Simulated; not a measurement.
Crystal: VCrC2.

```
Cr V C
1.0
     1.46063    0.84330    4.73939
    -1.46063    0.84330    4.73939
     0.00000   -1.68659    4.73939
Cr V C
1 1 2
Direct
  0.50000 0.50000 0.50000
  0.00000 0.00000 0.00000
  0.24876 0.24876 0.24876
  0.75124 0.75124 0.75124
```

The cell comes from a database or a generator and needn't be the stable form of this composition.

Base run:

- Program: an electronic-structure code
- Functional: PBEsol
- Potentials or basis: built-in PAW
- Cutoff: 420 eV (not typed: the program's choice for these potentials)
- k mesh: 9 × 9 × 9
- Occupations: fermi-dirac, width 0.05 eV
- Spin: collinear spin, ferromagnetic start
- Starting moments: [4.5, 3.0, 0.0, 0.0] μB
- Fixed moment: 7.5 μB

Its results: pressure 59.7 GPa; site moments Cr +2.68; V +1.78; C +0.67 μB; largest force 0.127 eV/Å.

Question: After a change of settings the same cell gave: pressure -2.2 GPa; site moments Cr +1.62; V +0.53; C -0.04 μB; largest force 0.080 eV/Å. Which change was it?
A. fixed moment from 7.5 μB to 2.5 μB; moments at the start from [4.5, 3.0, 0.0, 0.0] to [1.5, 1.0, 0.0, 0.0]
B. fixed moment from 7.5 μB to 1.2 μB; moments at the start from [4.5, 3.0, 0.0, 0.0] to [0.72, 0.48, 0.0, 0.0]
C. fixed moment from 7.5 μB to 5 μB; moments at the start from [4.5, 3.0, 0.0, 0.0] to [3.0, 2.0, 0.0, 0.0]
D. fixed moment from 7.5 μB to 3.8 μB; moments at the start from [4.5, 3.0, 0.0, 0.0] to [2.28, 1.52, 0.0, 0.0]

Answer: A.

Caveats: the total moment is fixed, so each spin has its own Fermi level; the PAW data sets come from PBE, with cores solved anew for the run's functional, which leaves a small shift of forces and pressure; the thresholds are loose for stress; the pressure on the cell as given is tens of GPa (some runs).

Time and hardware: 7 timed runs behind this (PBEsol single point; inputs of 4 atoms) took 2.7 to 4.6 s of wall time each (median 2.9 s), on 2 threads of Intel Xeon 6975P-C (Granite Rapids). Launch command: `dft run input.yaml --threads 2 --pin off --max-ram 5632MiB --backend cpu --events-out ev --progress --plain --runs-dir out`. The hosts were shared, so the times are rough. The program was a development build.
